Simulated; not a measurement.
**IrRu under changes of volume**

One of the cells (13.924 Å³/atom); the others are scaled copies at fixed shape and fractional positions:

```xyz
2
Lattice="2.7249 0.0000 0.0000 -1.3625 2.3598 0.0000 0.0000 0.0000 4.3307" Properties=species:S:1:pos:R:3 pbc="T T T"
Ir    0.0000    0.0000    2.1653
Ru    1.3625    0.7866    0.0000
```

The cell comes from a database or a generator and needn't be the stable form of this composition.

- Program: an electronic-structure code
- Functional: LDA
- Potentials or basis: built-in PAW
- Cutoff: 420 eV (not typed: the program's choice for these potentials)
- k mesh: 11 × 11 × 6
- Occupations: fermi-dirac, width 0.05 eV
- Spin: no spin polarisation

```csv
volume (Å³/atom),energy over the lowest point (meV/atom),pressure (GPa)
13.089,?,?
13.367,0.00,2.9
13.645,2.04,-5.0
13.924,16.98,-12.0
14.202,43.32,-18.1
14.481,79.74,-23.6
14.759,125.05,-28.3
```

What does the run at 13.089 Å³/atom give?

Energy over the lowest point 12.55 meV/atom; pressure 11.8 GPa.

Worked out: A Birch-Murnaghan fit of order 3 (a polynomial in V^(-2/3)) to the other rows has its minimum at 13.46 Å³/atom with B0 = V·E''(V) = 387 GPa and B' = 4.9 at fixed shape and positions, which overstates the stiffness. It gives 12.45 meV/atom at 13.089 Å³/atom, against the run's 12.55, and -dE/dV = 11.7 GPa, against 11.8.

Energies are extrapolated to zero smearing.

Caveats: the PAW data sets come from PBE, with cores solved anew for the run's functional, which leaves a small shift of forces and pressure.

Run times: 7 timed runs behind this (LDA single point; inputs of 2 atoms) needed 2.5 to 4.3 s of wall time each (median 2.7 s), on one thread of Intel Xeon at 2.3 GHz. Launch command: `dft run input.yaml --threads 1 --pin off --max-ram 3584MiB --backend cpu --events-out ev --progress --plain --runs-dir out`. The hosts were shared, so the times are rough. The program was a development build.
